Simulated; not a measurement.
**HfAl2N3: one candidate of a structure search**

Aim: relax a trial structure of HfAl2N3 and see where it ends.

Program: an electronic-structure code. Level of theory: DFT PBE, scalar-relativistic, plane waves, PAW. These are calculated values, not measurements.

2 further runs of the same task are left out: 1 that didn't finish, 1 set aside as unsound or not needed.

## Step 1: The starting structure

The structure is tetragonal, space group I4/mmm (No. 139). The conventional cell has a = 3.378 Å, b = 3.378 Å, c = 14.330 Å, α = 90.00°, β = 90.00°, γ = 90.00°. Around Hf (site symmetry 4/mmm) lie 6 N at 2.39 Å. Al (site symmetry 4mm) has 6 N at 2.39 Å as nearest neighbours. Around N (site symmetry 4mm) lie 5 Al at 2.39 Å and 1 Hf at 2.39 Å. N (site symmetry 4/mmm) is surrounded by 4 Hf at 2.39 Å and 2 Al at 2.39 Å.

Coordinates:

```cif
data_structure
_symmetry_space_group_name_H-M 'P 1'
_symmetry_Int_Tables_number 1
_cell_length_a 7.5523
_cell_length_b 7.5523
_cell_length_c 7.5523
_cell_angle_alpha 154.158
_cell_angle_beta 154.158
_cell_angle_gamma 36.870
_cell_volume 81.73
loop_
_atom_site_label
_atom_site_type_symbol
_atom_site_fract_x
_atom_site_fract_y
_atom_site_fract_z
_atom_site_occupancy
Hf1 Hf 0.00000 0.00000 0.00000 1
Al1 Al 0.66667 0.66667 0.00000 1
Al2 Al 0.33333 0.33333 0.00000 1
N1 N 0.16667 0.16667 0.00000 1
N2 N 0.83333 0.83333 0.00000 1
N3 N 0.50000 0.50000 0.00000 1
```

The start is an ordering of an alloy on its end members' structure types: elements ordered on the sites of the HfN type, Hf/Al on Hf (I4/mmm, No. 139).

## Step 2: Probe: one point on a coarse mesh

input.yaml reads:

```yaml
crystal:
  lattice:
    - [-1.68875438, 1.68875438, 7.16477806]
    - [1.68875438, -1.68875438, 7.16477806]
    - [1.68875438, 1.68875438, -7.16477806]
  atoms:
    - { symbol: Hf, position: [0.0, 0.0, 0.0] }
    - { symbol: Al, position: [0.66666667, 0.66666667, 0.0] }
    - { symbol: Al, position: [0.33333333, 0.33333333, 0.0] }
    - { symbol: "N", position: [0.16666667, 0.16666667, 0.0] }
    - { symbol: "N", position: [0.83333333, 0.83333333, 0.0] }
    - { symbol: "N", position: [0.5, 0.5, 0.0] }
basis:
  ecutwfc: 420
kpoints:
  mp_grid: { grid: [8, 8, 8] }
hamiltonian:
  xc: pbe
scf:
  occupations: { method: gaussian, width: 0.1 }
  lower_state_search: "off"
output:
  forces: true
  stress: true
  eigenvalues: true
```

Started as:

```
$ dft run input.yaml --threads 1 --pin off --max-ram 2560MiB --backend cpu --events-out ev --progress --plain --runs-dir out
```

Log, cut to the lines that bear on the results:

```text
Warning: RAYON_NUM_THREADS=1 ignored (pool sized by the plan → 1); use --threads N
[...]
Pseudopotentials: kind: paw
Pseudopotential: Hf, paw, valence charge 26, recommended cutoff 420 eV (normal), Hf.paw
Pseudopotential: Al, paw, valence charge 3, recommended cutoff 420 eV (normal), Al.paw
Pseudopotential: N, paw, valence charge 5, recommended cutoff 420 eV (normal), N.paw
Functional definition: PBE
[...]
Crystal: 6 atoms, lattice volume = 81.733 Å³
Basis set: ecut = 420 eV, 1611 PW (Γ), FFT grids on a1+a3, a2+a3, a3, exchange–correlation on 48×48×108 points (8 copies of the dense FFT grid, shifted against one another)
Bands: 30, of which v1, the nominal top of the filled ones, is band 24 counted from 1 (23 counted from 0)
[...]
SCF converged after 9 iterations
Free energy (F): -17951.540450 eV
[...]
E sigma→0 (E₀):  -17951.536136 eV
Entropy (-TS):   -0.008628 eV (-1.438 meV/atom)
Fermi energy:    11.752069 eV
[...]
--- Forces (eV/Å), atoms counted from 1 ---
  atom   1  Hf     0.00000000     0.00000000     0.00000000
  atom   2  Al     0.00000000     0.00000000     0.74687629
  atom   3  Al     0.00000000    -0.00000000    -0.74687629
  atom   4  N      0.00000000     0.00000000    -0.11552796
  atom   5  N     -0.00000000    -0.00000000     0.11552796
  atom   6  N     -0.00000000     0.00000000     0.00000000
[...]
--- Stress (GPa, compression-positive) ---
      -35.088670       0.000000       0.000000
        0.000000     -35.088670      -0.000000
        0.000000       0.000000     -34.127632
  P = ⅓ Tr σ = -34.7683 GPa (-347.683 kbar)
--- Band table (eV; the first three rows and the last of 59) ---
[...]
```

It took 6.8 s on 1 thread of Arm Neoverse V2, shared host; peak memory 0.4 GiB.

From the probe: pressure -34.8 GPa, largest force 0.75 eV/Å, gap on this mesh none (metal). A guess like this is first relaxed loosely on the coarse mesh.

(Part 1 of 3 ends here.)
